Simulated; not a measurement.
# AlGaN2: substituted relatives

An exercise on one series of results from a longer session: the logs are not shown, and one member is left open.

Method: DFT LDA, scalar-relativistic, plane waves, PAW.

## The structure to begin with

Symmetry: P3m1, No. 156, trigonal system. The conventional cell has a = 3.119 Å, b = 3.119 Å, c = 5.052 Å, α = 90.00°, β = 90.00°, γ = 120.00°. Al (site symmetry 3m) has 4 N at 1.88 to 1.89 Å as nearest neighbours. Around Ga (site symmetry 3m) lie 4 N at 1.92 to 1.94 Å. N (site symmetry 3m) is surrounded by 3 Al at 1.89 Å and 1 Ga at 1.94 Å. N (site symmetry 3m) is surrounded by 1 Al at 1.88 Å and 3 Ga at 1.92 Å.

Coordinates:

```cif
data_structure
_symmetry_space_group_name_H-M 'P 1'
_symmetry_Int_Tables_number 1
_cell_length_a 3.1194
_cell_length_b 3.1194
_cell_length_c 5.0521
_cell_angle_alpha 90.000
_cell_angle_beta 90.000
_cell_angle_gamma 120.000
_cell_volume 42.57
loop_
_atom_site_label
_atom_site_type_symbol
_atom_site_fract_x
_atom_site_fract_y
_atom_site_fract_z
_atom_site_occupancy
Al1 Al 0.00000 0.00000 0.99952 1
Ga1 Ga 0.66667 0.33333 0.49720 1
N1 N 0.66667 0.33333 0.11284 1
N2 N 0.00000 0.00000 0.62684 1
```

It goes back to an entry of the Materials Project, which need not be the stable form.

It is the result of an earlier relaxation at this level (volume 10.64 Å³/atom; gap on the mesh: 3.09 eV).

The first run:

The input, input.yaml:

```yaml
crystal:
  lattice:
    - [3.237195498, 0.0, 0.0]
    - [-1.618597749, 2.8034935383, 0.0]
    - [0.0, 0.0, 5.2428676941]
  atoms:
    - { symbol: Al, position: [0.0, 0.0, 0.9995151811] }
    - { symbol: Tl, position: [0.6666666667, 0.3333333333, 0.4972036879] }
    - { symbol: "N", position: [0.6666666667, 0.3333333333, 0.1128430026] }
    - { symbol: "N", position: [0.0, 0.0, 0.6268381384] }
basis:
  ecutwfc: 420
kpoints:
  mp_grid: { grid: [6, 6, 4] }
hamiltonian:
  xc: lda
scf:
  occupations: { method: gaussian, width: 0.1 }
output:
  forces: true
  stress: true
  eigenvalues: true
```

The run is started by

```sh
dft run input.yaml --threads 1 --pin off --max-ram 2560MiB --backend cpu --events-out ev --progress --plain --runs-dir out
```

Steps of the session up to this table: A first look at the start (AlTlN2); Coarse relaxation (AlTlN2); Relaxing cell and atoms (AlTlN2); Probe: one point at the start (AlBi2B); Coarse relaxation (AlBi2B); Relaxing cell and atoms (AlBi2B).

One of the session's tables, all rows but one given; the rest of the session is left out.

It belongs to the step «The crystals compared». Lengths are those of the vectors of the cell that was run:

| swap | volume (Å³/atom) | a (Å) | b (Å) | c (Å) |
| --- | --- | --- | --- | --- |
| none | 10.64 | 3.119 | 3.119 | 5.052 |
| Ga → B, N → Sb | ? | ? | ? | ? |
| Ga → Tl, N → P | 22.94 | 4.004 | 4.004 | 6.608 |
| Ga → Tl | 13.27 | 3.309 | 3.309 | 5.598 |
| Ga → B, N → Bi | 25.30 | 4.090 | 4.090 | 6.986 |

Q: Estimate the row for Ga → B, N → Sb from the others.

The run gave: volume (Å³/atom): 22.65; a (Å): 3.938; b (Å): 3.938; c (Å): 6.743. In the column «volume (Å³/atom)» it lies between Ga → Tl (13.27) and Ga → Tl, N → P (22.94).

Lengths are those of the computed cell. Rows of earlier swaps come from the sessions before.

Cost: 10 of the runs behind this (inputs of 4 atoms) took 2.6 s to 1.7 min of wall time each (median 30 s), on one thread of Intel Xeon 6975P-C (Granite Rapids) or virtual AMD Turin (Zen 5). For example: LDA single point (2 runs), 2.6 to 4 s each; LDA cell relaxation (7 runs), 19 s to 1.7 min each. This isn't a like-for-like benchmark. The hosts were shared with other jobs. The program was a development build.
